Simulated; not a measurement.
# AgCl: energies, forces and stress near the listed structure, part 2 of 2

Aim: see how energy, forces, stress and gap of AgCl answer to random distortions, further strains and shifts, swapped elements, distortions that keep the symmetry. Nothing is relaxed unless a step says so.

DFT PBE, scalar-relativistic, plane waves, PAW.

## 6. Substitution of an element, cell strained: Ag → Pd, first probe

Against the listed cell: Pd takes all sites of Ag, and lengths are scaled by 0.985 as a first guess of the size; strain xx, yy, zz, yz, xz, xy = +0.5, +0.5, +0.5, +0.0, +0.0, +0.0 %.

Input file input.yaml:

```yaml
crystal:
  lattice:
    - [3.3994215593, 0.0, 0.0]
    - [0.0, 3.3994215593, 0.0]
    - [0.0, 0.0, 3.3994215593]
  atoms:
    - { symbol: Pd, position: [0.0, 0.0, 0.0] }
    - { symbol: Cl, position: [0.5, 0.5, 0.5] }
basis:
  ecutwfc: 420
kpoints:
  mp_grid: { grid: [6, 6, 6] }
hamiltonian:
  xc: pbe
scf:
  occupations: { method: gaussian, width: 0.1 }
output:
  forces: true
  stress: true
  eigenvalues: true
```

The log of the run:

```text
Warning: RAYON_NUM_THREADS=1 ignored (pool sized by the plan → 1); use --threads N
Engine: dft, x86_64-unknown-linux-gnu
Pseudopotentials: kind: paw
Pseudopotential: Pd, paw, valence charge 18, recommended cutoff 420 eV (normal), Pd.paw
Pseudopotential: Cl, paw, valence charge 7, recommended cutoff 420 eV (normal), Cl.paw
Functional definition: PBE
  parameter kappa = 0.804
  parameter beta = 0.06672455060314922
  exchange = pbe_x(kappa = kappa, mu = beta*pi^2/3)
  correlation = pbe_c(beta = beta)
Crystal: 2 atoms, lattice volume = 39.284 Å³
Basis set: ecut = 420 eV, 751 PW (Γ), exchange–correlation on 48×48×48 points (8 copies of the dense FFT grid, shifted against one another)
Bands: 17, of which v1, the nominal top of the filled ones, is band 13 counted from 1 (12 counted from 0)
Symmetry: 48 space group operations
Space group: Pm-3m (ITA 221), of the structure as read, at distance tolerance 3.4e-5 Å
k-points: 20 of 216
Non-local potential: Pd, projectors of the file, l = 0: 2, l = 1: 2, l = 2: 2, l = 3: 1
Non-local potential: Cl, projectors of the file, l = 0: 2, l = 1: 2, l = 2: 2
PAW form: soft (Blöchl's): semilocal exchange-correlation on the pseudo side does not see the compensation charge
PAW one-centre angular grid: Pd, 590 points (default); XC on 64 Gauss nodes
PAW one-centre angular grid: Cl, 110 points (default); XC on 64 Gauss nodes
Initial density: superposition of atomic densities (neutral atoms: chi_scale 0, normalization atom), corrected by the library's trained network
Initial wavefunctions: pseudopotential atomic-orbital guess
Functional: x = pbe(κ = 0.804, μ = 0.2195149727645171), c = pbe(β = 0.06672455060314922)
SCF iter   1: F=—  HF=-8051.771928 eV  |F-HF|=—  |Δ(HF+E_count)|=         —  Δρ=4.76e-3  dr2=1.34e-2  ethr=1.77e-3  ⟨swp⟩=5.2  Hψ=1662  notcnv=0
preconditioner: auto → none  [metal: Δε(μ)=0.033 eV  Ē_g=10.207 eV  σ=0.100 eV  W_gap=0.18  n_scr=6 (ndim 8)  ℏωp=24.4 eV  f_vac=0.000  D(μ)=6.39/eV (n_scr^D=92)  sad-step TF]
SCF iter   2: F=—  HF=-8051.771308 eV  |F-HF|=—  |Δ(HF+E_count)|=   6.20e-4  Δρ=3.13e-3  dr2=7.13e-3  ethr=5.35e-5  ⟨swp⟩=1.0  Hψ=500  notcnv=0
SCF iter   3: F=—  HF=-8051.769997 eV  |F-HF|=—  |Δ(HF+E_count)|=   1.31e-3  Δρ=8.97e-4  dr2=4.43e-4  ethr=2.85e-5  ⟨swp⟩=1.1  Hψ=342  notcnv=0
SCF iter   4: F=—  HF=-8051.769903 eV  |F-HF|=—  |Δ(HF+E_count)|=   9.41e-5  Δρ=2.39e-4  dr2=6.59e-6  ethr=1.77e-6  ⟨swp⟩=2.0  Hψ=439  notcnv=0
SCF iter   5: F=—  HF=-8051.769928 eV  |F-HF|=—  |Δ(HF+E_count)|=   2.54e-5  Δρ=2.22e-5  dr2=9.28e-8  ethr=2.64e-8  ⟨swp⟩=2.5  Hψ=590  notcnv=0
SCF iter   6: F=-8051.769928 eV  HF=-8051.769928 eV  |F-HF|=2.54e-9  |Δ(HF+E_count)|=   7.36e-8  Δρ=4.03e-6  dr2=2.30e-9  ethr=3.71e-10  ⟨swp⟩=2.1  Hψ=1174  notcnv=0
SCF 1 converged in 6 iterations: F = -8051.769928 eV  dr2 = 2.30e-9
SCF converged after 6 iterations
Free energy (F): -8051.769928 eV
Harris-Foulkes:  -8051.769928 eV  (|F-HF|=2.54e-9)
Internal energy: -8051.738044 eV  (E = F + TS)
E sigma→0 (E₀):  -8051.753986 eV
Entropy (-TS):   -0.031884 eV (-15.942 meV/atom)
Fermi energy:    9.504007 eV
--- Per-component energies (eV) ---
  E_band       = -281.935209
  E_kinetic    = 671.408878
  E_local      = -2694.623379  (includes V_loc(G=0)·N_el)
  E_nonlocal   = 250.127084
  E_hartree    = 1074.120815
  E_xc         = -271.932146
  E_vxc        = -328.404163  (∫ρ·V_xc dr)
  E_paw        = -4411.369172  (= ΣΔE_a)
  E_vpaw       = -328.687599  (= ΣTr[D̂ρ^β])
  E_aug_tail   = 0.000301  (compensation charges beyond the density's cutoff)
  E_ewald      = -2669.470425
  E_smearing   = -0.031884  (= −TS)
  E_closure    = 0.000000  (closes the sum)
  Σ components = -8051.769928   (vs F -8051.769928, Δ=0.00e0)
--- Forces (eV/Å), atoms counted from 1 ---
  atom   1  Pd    -0.00000000     0.00000000     0.00000000
  atom   2  Cl     0.00000000    -0.00000000     0.00000000
  max |Σ_I F_I| component: 3.48e-30 eV/Å
--- Stress (GPa, compression-positive) ---
       -6.875324       0.000000       0.000000
        0.000000      -6.875324       0.000000
        0.000000       0.000000      -6.875324
  P = ⅓ Tr σ = -6.8753 GPa (-68.753 kbar)
--- Band table (eV; the first three rows and the last of 20) ---
  k-point 0: bands = ["-73.4214", "-39.1888", "-39.1888", "-39.1888", "-6.2126", "6.9927", "6.9927", "6.9927", "7.4814", "7.4814", "8.7511", "8.7511", "8.7511", "9.9183", "18.5146", "18.5146", "23.3193"]
  k-point 1: bands = ["-73.4212", "-39.1933", "-39.1884", "-39.1884", "-6.1029", "5.7095", "6.8168", "6.8168", "7.5395", "8.0013", "8.7710", "9.0143", "9.0143", "10.9557", "18.3872", "18.5467", "21.5033"]
  k-point 2: bands = ["-73.4208", "-39.2023", "-39.1877", "-39.1877", "-5.8663", "4.2564", "6.5428", "6.5428", "7.6601", "8.7087", "8.8111", "9.4899", "9.4899", "12.5740", "16.9718", "18.1151", "19.7113"]
  k-point 19: bands = ["-73.4191", "-39.2036", "-39.2036", "-39.2036", "-5.0631", "4.5899", "4.5899", "4.5899", "9.2532", "9.2532", "9.9204", "9.9204", "9.9204", "13.9137", "13.9137", "13.9137", "16.8595"]
```

Wall time 0.8 s (1 thread of an x86-64 CPU, shared host); peak memory 0.41 GiB.

## 7. One element swapped, cell strained: Ag → Pd

input.yaml: that of step 6 with these lines changed.

```diff
@@ -11,3 +11,3 @@
 kpoints:
-  mp_grid: { grid: [6, 6, 6] }
+  mp_grid: { grid: [12, 12, 12] }
 hamiltonian:
```

The log of the run:

```text
Warning: RAYON_NUM_THREADS=1 ignored (pool sized by the plan → 1); use --threads N
[... 9 set-up lines as earlier in the session ...]
Crystal: 2 atoms, lattice volume = 39.284 Å³
Basis set: ecut = 420 eV, 751 PW (Γ), exchange–correlation on 48×48×48 points (8 copies of the dense FFT grid, shifted against one another)
Bands: 17, of which v1, the nominal top of the filled ones, is band 13 counted from 1 (12 counted from 0)
[... 2 set-up lines as earlier in the session ...]
k-points: 84 of 1728
[... 8 set-up lines as earlier in the session ...]
SCF iter   1: F=—  HF=-8051.786210 eV  |F-HF|=—  |Δ(HF+E_count)|=         —  Δρ=5.07e-3  dr2=1.47e-2  ethr=1.77e-3  ⟨swp⟩=5.2  Hψ=7035  notcnv=0
preconditioner: auto → none  [metal: Δε(μ)=0.005 eV  Ē_g=10.206 eV  σ=0.100 eV  W_gap=0.03  n_scr=6 (ndim 8)  ℏωp=24.4 eV  f_vac=0.000  D(μ)=3.76/eV (n_scr^D=56)  sad-step TF]
SCF iter   2: F=—  HF=-8051.785558 eV  |F-HF|=—  |Δ(HF+E_count)|=   6.53e-4  Δρ=3.34e-3  dr2=7.94e-3  ethr=5.89e-5  ⟨swp⟩=1.0  Hψ=2100  notcnv=0
SCF iter   3: F=—  HF=-8051.784052 eV  |F-HF|=—  |Δ(HF+E_count)|=   1.51e-3  Δρ=9.19e-4  dr2=4.56e-4  ethr=3.18e-5  ⟨swp⟩=1.1  Hψ=1465  notcnv=0
SCF iter   4: F=—  HF=-8051.783960 eV  |F-HF|=—  |Δ(HF+E_count)|=   9.26e-5  Δρ=2.73e-4  dr2=8.93e-6  ethr=1.83e-6  ⟨swp⟩=2.1  Hψ=1882  notcnv=0
SCF iter   5: F=—  HF=-8051.783989 eV  |F-HF|=—  |Δ(HF+E_count)|=   2.86e-5  Δρ=2.95e-5  dr2=2.06e-7  ethr=3.57e-8  ⟨swp⟩=2.2  Hψ=2371  notcnv=0
SCF iter   6: F=-8051.783989 eV  HF=-8051.783989 eV  |F-HF|=1.54e-9  |Δ(HF+E_count)|=   4.19e-8  Δρ=4.48e-6  dr2=4.01e-9  ethr=4.00e-10  ⟨swp⟩=5.0  Hψ=5877  notcnv=0
SCF 1 converged in 6 iterations: F = -8051.783989 eV  dr2 = 4.01e-9
SCF converged after 6 iterations
Free energy (F): -8051.783989 eV
Harris-Foulkes:  -8051.783989 eV  (|F-HF|=1.54e-9)
Internal energy: -8051.764899 eV  (E = F + TS)
E sigma→0 (E₀):  -8051.774444 eV
Entropy (-TS):   -0.019089 eV (-9.545 meV/atom)
Fermi energy:    9.498569 eV
--- Per-component energies (eV) ---
  E_band       = -281.962117
  E_kinetic    = 671.369035
  E_local      = -2694.597158  (includes V_loc(G=0)·N_el)
  E_nonlocal   = 250.103338
  E_hartree    = 1074.120900
  E_xc         = -271.932665
  E_vxc        = -328.404956  (∫ρ·V_xc dr)
  E_paw        = -4411.358224  (= ΣΔE_a)
  E_vpaw       = -328.677656  (= ΣTr[D̂ρ^β])
  E_aug_tail   = 0.000302  (compensation charges beyond the density's cutoff)
  E_ewald      = -2669.470425
  E_smearing   = -0.019089  (= −TS)
  E_closure    = -0.000000  (closes the sum)
  Σ components = -8051.783989   (vs F -8051.783989, Δ=0.00e0)
--- Forces (eV/Å), atoms counted from 1 ---
  atom   1  Pd     0.00000000    -0.00000000     0.00000000
  atom   2  Cl     0.00000000    -0.00000000     0.00000000
  max |Σ_I F_I| component: 7.76e-30 eV/Å
--- Stress (GPa, compression-positive) ---
       -7.066045       0.000000       0.000000
        0.000000      -7.066045       0.000000
        0.000000       0.000000      -7.066045
  P = ⅓ Tr σ = -7.0660 GPa (-70.660 kbar)
--- Band table (eV; the first three rows and the last of 84) ---
  k-point 0: bands = ["-73.4196", "-39.1868", "-39.1868", "-39.1868", "-6.2179", "6.9879", "6.9879", "6.9879", "7.4839", "7.4839", "8.7530", "8.7530", "8.7530", "9.9183", "18.5134", "18.5134", "23.3188"]
  k-point 1: bands = ["-73.4196", "-39.1880", "-39.1867", "-39.1867", "-6.1890", "6.5126", "6.9371", "6.9371", "7.4993", "7.7007", "8.7583", "8.8264", "8.8264", "10.2453", "18.4798", "18.5691", "22.5953"]
  k-point 2: bands = ["-73.4194", "-39.1913", "-39.1864", "-39.1864", "-6.1082", "5.7065", "6.8128", "6.8128", "7.5421", "8.0031", "8.7729", "9.0151", "9.0151", "10.9550", "18.3859", "18.5456", "21.5018"]
  k-point 83: bands = ["-73.4173", "-39.2016", "-39.2016", "-39.2016", "-5.0691", "4.5873", "4.5873", "4.5873", "9.2560", "9.2560", "9.9203", "9.9203", "9.9203", "13.9139", "13.9139", "13.9139", "16.8607"]
```

It took 2.1 s on 1 thread of an x86-64 CPU, shared host; peak memory 0.44 GiB.

## 8. A change within a subgroup

What differs from the listed cell: strain xx, yy, zz, yz, xz, xy = -2.3, -2.3, +6.7, +0.0, +0.0, +0.0 %.

Input file input.yaml:

```yaml
crystal:
  lattice:
    - [3.354613884, 0.0, 0.0]
    - [0.0, 3.354613884, 0.0]
    - [0.0, 0.0, 3.663671454]
  atoms:
    - { symbol: Ag, position: [0.0, 0.0, 0.0] }
    - { symbol: Cl, position: [0.5, 0.5, 0.5] }
basis:
  ecutwfc: 420
kpoints:
  mp_grid: { grid: [10, 10, 10] }
hamiltonian:
  xc: pbe
scf:
  occupations: { method: gaussian, width: 0.05 }
output:
  forces: true
  stress: true
  eigenvalues: true
```

The log of the run:

```text
Warning: RAYON_NUM_THREADS=1 ignored (pool sized by the plan → 1); use --threads N
[... 9 set-up lines as earlier in the session ...]
Crystal: 2 atoms, lattice volume = 41.229 Å³
Basis set: ecut = 420 eV, 813 PW (Γ), exchange–correlation on 48×48×50 points (8 copies of the dense FFT grid, shifted against one another)
Bands: 17, of which v1, the nominal top of the filled ones, is band 13 counted from 1 (12 counted from 0)
Symmetry: 16 space group operations
Space group: P4/mmm (ITA 123), of the structure as read, at distance tolerance 3.5e-5 Å
k-points: 126 of 1000
[... 8 set-up lines as earlier in the session ...]
SCF iter   1: F=—  HF=-8670.587433 eV  |F-HF|=—  |Δ(HF+E_count)|=         —  Δρ=1.61e-3  dr2=6.79e-4  ethr=1.77e-3  ⟨swp⟩=5.7  Hψ=10200  notcnv=0
preconditioner: auto → none  [insulator: Δε(μ)=0.445 eV  Ē_g=10.973 eV  σ=0.050 eV  W_gap=1.00  n_scr=6 (ndim 8)  ℏωp=24.5 eV  f_vac=0.000  D(μ)=0.00/eV (n_scr^D=0)  ε∞_Penn≈6.0]
SCF iter   2: F=—  HF=-8670.587766 eV  |F-HF|=—  |Δ(HF+E_count)|=   3.33e-4  Δρ=9.60e-4  dr2=1.95e-4  ethr=2.61e-6  ⟨swp⟩=2.7  Hψ=4754  notcnv=0
SCF iter   3: F=—  HF=-8670.587726 eV  |F-HF|=—  |Δ(HF+E_count)|=   4.01e-5  Δρ=4.43e-4  dr2=2.05e-5  ethr=7.50e-7  ⟨swp⟩=2.4  Hψ=3444  notcnv=0
SCF iter   4: F=—  HF=-8670.587737 eV  |F-HF|=—  |Δ(HF+E_count)|=   1.10e-5  Δρ=8.46e-5  dr2=7.11e-7  ethr=7.89e-8  ⟨swp⟩=2.6  Hψ=3239  notcnv=0
iter 5 did not close the SCF: its close was put off for the readings that it lacked (scf_convergence_deferred on its scf_iter line)
SCF iter   5: F=-8670.587738 eV  HF=-8670.587738 eV  |F-HF|=1.37e-9  |Δ(HF+E_count)|=   5.13e-7  Δρ=8.82e-6  dr2=2.39e-8  ethr=2.73e-9  ⟨swp⟩=2.1  Hψ=3109  notcnv=0
SCF iter   6: F=-8670.587738 eV  HF=-8670.587738 eV  |F-HF|=1.01e-9  |Δ(HF+E_count)|=   6.79e-9  Δρ=1.94e-6  dr2=9.06e-10  ethr=9.20e-11  ⟨swp⟩=2.0  Hψ=7537  notcnv=0
SCF 1 converged in 6 iterations: F = -8670.587738 eV  dr2 = 9.06e-10
SCF converged after 6 iterations
Free energy (F): -8670.587738 eV
Harris-Foulkes:  -8670.587738 eV  (|F-HF|=1.01e-9)
Internal energy: -8670.587738 eV  (E = F + TS)
E sigma→0 (E₀):  -8670.587738 eV
Fermi energy:    8.402988 eV
--- Per-component energies (eV) ---
  E_band       = -348.758169
  E_kinetic    = 688.077528
  E_local      = -3118.758056  (includes V_loc(G=0)·N_el)
  E_nonlocal   = 112.757433
  E_hartree    = 1368.121519
  E_xc         = -289.524398
  E_vxc        = -353.532846  (∫ρ·V_xc dr)
  E_paw        = -4564.682480  (= ΣΔE_a)
  E_vpaw       = -413.545232  (= ΣTr[D̂ρ^β])
  E_aug_tail   = 0.000409  (compensation charges beyond the density's cutoff)
  E_ewald      = -2866.579693
  E_smearing   = -0.000000  (= −TS)
  E_closure    = 0.000000  (closes the sum)
  Σ components = -8670.587738   (vs F -8670.587738, Δ=0.00e0)
--- Forces (eV/Å), atoms counted from 1 ---
  atom   1  Ag    -0.00000000     0.00000000     0.00000000
  atom   2  Cl     0.00000000    -0.00000000    -0.00000000
  max |Σ_I F_I| component: 2.47e-30 eV/Å
--- Stress (GPa, compression-positive) ---
        0.429350       0.000000       0.000000
        0.000000       0.429350       0.000000
        0.000000       0.000000      -3.516026
  P = ⅓ Tr σ = -0.8858 GPa (-8.858 kbar)
--- Band table (eV; the first three rows and the last of 126) ---
  k-point 0: bands = ["-81.4606", "-44.9950", "-44.9950", "-44.9696", "-6.3503", "5.3474", "5.4627", "6.1712", "6.3148", "6.3148", "6.3943", "6.9535", "6.9535", "8.6250", "17.2550", "17.7306", "20.7425"]
  k-point 1: bands = ["-81.4605", "-44.9950", "-44.9950", "-44.9700", "-6.3214", "5.2171", "5.3561", "6.0459", "6.1479", "6.1479", "6.3969", "7.1537", "7.1537", "9.1012", "17.1675", "17.7165", "20.5981"]
  k-point 2: bands = ["-81.4605", "-44.9949", "-44.9949", "-44.9709", "-6.2439", "4.5298", "5.3790", "5.8834", "5.8834", "6.0853", "6.4036", "7.5084", "7.5084", "10.0592", "16.6851", "17.6781", "20.1798"]
  k-point 125: bands = ["-81.4594", "-45.0068", "-45.0068", "-44.9713", "-5.2422", "3.9283", "3.9283", "3.9653", "6.5727", "6.7096", "7.8244", "7.8244", "7.9952", "12.8847", "12.8847", "13.1358", "14.8357"]
```

Run time: 3.4 s. Hardware: 1 thread of an x86-64 CPU, shared host; peak memory 0.49 GiB.

## 9. A random distortion, cell strained

Against the listed cell: strain xx, yy, zz, yz, xz, xy = -0.7, +0.0, -0.3, +0.0, -0.4, +0.5 %; atoms moved by 0.25 Å root mean square, at most 0.25 Å.

Input file input.yaml:

```yaml
crystal:
  lattice:
    - [3.409420093, 0.017169865, -0.0147660839]
    - [0.017169865, 3.4353465892, -0.0009615124]
    - [-0.0147660839, -0.0009615124, 3.424048818]
  atoms:
    - { symbol: Ag, position: [-0.0442985428, -0.025643766, -0.051770937] }
    - { symbol: Cl, position: [0.5442985428, 0.525643766, 0.551770937] }
basis:
  ecutwfc: 420
kpoints:
  mp_grid: { grid: [10, 10, 10] }
hamiltonian:
  xc: pbe
scf:
  occupations: { method: gaussian, width: 0.05 }
output:
  forces: true
  stress: true
  eigenvalues: true
```

The log of the run:

```text
Warning: RAYON_NUM_THREADS=1 ignored (pool sized by the plan → 1); use --threads N
[... 9 set-up lines as earlier in the session ...]
Crystal: 2 atoms, lattice volume = 40.103 Å³
Basis set: ecut = 420 eV, 755 PW (Γ), exchange–correlation on 48×48×48 points (8 copies of the dense FFT grid, shifted against one another)
Bands: 17, of which v1, the nominal top of the filled ones, is band 13 counted from 1 (12 counted from 0)
Symmetry: 1 space group operations
Space group: P1 (ITA 1), of the structure as read, at distance tolerance 3.4e-5 Å
k-points: 504 of 1000 (time reversal used)
[... 8 set-up lines as earlier in the session ...]
SCF iter   1: F=—  HF=-8670.528172 eV  |F-HF|=—  |Δ(HF+E_count)|=         —  Δρ=1.49e-3  dr2=2.28e-4  ethr=1.77e-3  ⟨swp⟩=5.7  Hψ=40983  notcnv=0
preconditioner: auto → none  [insulator: Δε(μ)=0.663 eV  Ē_g=11.289 eV  σ=0.050 eV  W_gap=1.00  n_scr=6 (ndim 8)  ℏωp=24.9 eV  f_vac=0.000  D(μ)=0.00/eV (n_scr^D=0)  ε∞_Penn≈5.9]
SCF iter   2: F=—  HF=-8670.528882 eV  |F-HF|=—  |Δ(HF+E_count)|=   7.11e-4  Δρ=7.10e-4  dr2=5.25e-5  ethr=8.75e-7  ⟨swp⟩=2.8  Hψ=20763  notcnv=0
SCF iter   3: F=—  HF=-8670.528901 eV  |F-HF|=—  |Δ(HF+E_count)|=   1.82e-5  Δρ=3.10e-4  dr2=2.36e-5  ethr=2.02e-7  ⟨swp⟩=2.0  Hψ=15117  notcnv=0
SCF iter   4: F=—  HF=-8670.528900 eV  |F-HF|=—  |Δ(HF+E_count)|=   9.07e-7  Δρ=5.35e-5  dr2=8.04e-7  ethr=9.09e-8  ⟨swp⟩=2.3  Hψ=12910  notcnv=0
iter 5 did not close the SCF: its close was put off for the readings that it lacked (scf_convergence_deferred on its scf_iter line)
SCF iter   5: F=-8670.528900 eV  HF=-8670.528900 eV  |F-HF|=7.59e-8  |Δ(HF+E_count)|=   1.98e-7  Δρ=2.24e-5  dr2=8.90e-8  ethr=3.09e-9  ⟨swp⟩=2.0  Hψ=13001  notcnv=0
SCF iter   6: F=-8670.528900 eV  HF=-8670.528900 eV  |F-HF|=3.50e-9  |Δ(HF+E_count)|=   1.08e-7  Δρ=4.30e-6  dr2=4.27e-9  ethr=3.42e-10  ⟨swp⟩=2.0  Hψ=29889  notcnv=0
SCF 1 converged in 6 iterations: F = -8670.528900 eV  dr2 = 4.27e-9
SCF converged after 6 iterations
Free energy (F): -8670.528900 eV
Harris-Foulkes:  -8670.528900 eV  (|F-HF|=3.50e-9)
Internal energy: -8670.528900 eV  (E = F + TS)
E sigma→0 (E₀):  -8670.528900 eV
Fermi energy:    9.041733 eV
--- Per-component energies (eV) ---
  E_band       = -339.636789
  E_kinetic    = 689.896861
  E_local      = -3121.943288  (includes V_loc(G=0)·N_el)
  E_nonlocal   = 112.539716
  E_hartree    = 1373.916658
  E_xc         = -290.401472
  E_vxc        = -354.752142  (∫ρ·V_xc dr)
  E_paw        = -4564.512725  (= ΣΔE_a)
  E_vpaw       = -413.214618  (= ΣTr[D̂ρ^β])
  E_aug_tail   = 0.000405  (compensation charges beyond the density's cutoff)
  E_ewald      = -2870.025055
  E_smearing   = -0.000000  (= −TS)
  E_closure    = -0.000000  (closes the sum)
  Σ components = -8670.528900   (vs F -8670.528900, Δ=0.00e0)
--- Forces (eV/Å), atoms counted from 1 ---
  atom   1  Ag     0.39084574     0.30727040     0.39954398
  atom   2  Cl    -0.39086000    -0.30728476    -0.39955750
  max |Σ_I F_I| component: 1.44e-5 eV/Å
--- Stress (GPa, compression-positive) ---
        4.391363       1.627940       2.067276
        1.627941       5.226082       1.590975
        2.067276       1.590975       3.742154
  P = ⅓ Tr σ = 4.4532 GPa (44.532 kbar)
--- Band table (eV; the first three rows and the last of 504) ---
  k-point 0: bands = ["-81.0293", "-44.5675", "-44.5578", "-44.5457", "-6.2170", "5.3595", "5.4128", "5.8043", "6.5524", "6.7507", "7.5703", "7.6445", "7.6983", "9.3688", "17.1059", "17.4772", "22.6613"]
  k-point 1: bands = ["-81.0293", "-44.5681", "-44.5581", "-44.5456", "-6.1773", "5.2361", "5.4303", "5.7671", "6.4666", "6.7249", "7.1792", "7.7034", "7.9125", "9.8482", "17.2118", "17.4970", "21.8352"]
  k-point 2: bands = ["-81.0292", "-44.5698", "-44.5586", "-44.5455", "-6.0700", "4.7740", "5.4812", "5.6669", "6.3024", "6.6886", "6.8780", "7.9237", "8.1589", "10.7245", "17.1996", "17.5484", "20.6546"]
  k-point 503: bands = ["-81.0282", "-44.5760", "-44.5668", "-44.5539", "-5.1122", "4.0511", "4.1243", "4.1674", "7.0678", "7.0791", "8.1773", "8.2642", "8.3572", "13.3471", "13.7562", "14.0337", "15.3071"]
```

Wall time 21 s (1 thread of an x86-64 CPU, shared host); peak memory 0.73 GiB.

## 10. All points side by side

What follows sums up all 2 parts.

| step | case | energy (meV/atom) | pressure (GPa) | largest force (eV/Å) | gap on the mesh (eV) |
| --- | --- | --- | --- | --- | --- |
|  | listed cell | 0 | -0.1 | 0.00 | 0.57 |
| 4 | one element swapped, cell strained: Cl → F | n/a | -5.7 | 0.00 | 0.00 |
| 5 | a change within the space group | -0.0 | -0.1 | 0.00 | 0.57 |
| 7 | one element swapped, cell strained: Ag → Pd | n/a | -7.1 | 0.00 | 0.00 |
| 8 | a change within a subgroup | +16.3 | -0.9 | 0.00 | 0.45 |
| 9 | a random distortion, cell strained | +45.7 | 4.5 | 0.64 | 0.66 |

Energies are counted from the listed cell, with the smearing taken to zero. Other atoms or functionals have another zero of energy (n/a). A gap of 0.00 means none on the mesh at this level.

The listed cell carries -0.1 GPa and forces up to 0.00 eV/Å at this level, so it is close to this functional's equilibrium. The lowest comparable point ties with the listed cell within 3 meV/atom. The costliest is step 9, at 46 meV/atom. Among the distorted cells of the listed formula and level the largest force, 0.64 eV/Å, comes in step 9, shared by 2 atoms. Among the distorted cells of the listed formula and level the gap runs from 0.45 eV to 0.66 eV. The final runs have no spin polarisation, so no magnetic state was tried and one may lie lower.

The gaps are Kohn-Sham values of a semilocal functional, not quasiparticle or optical gaps. Such gaps usually fall short of the measured ones.
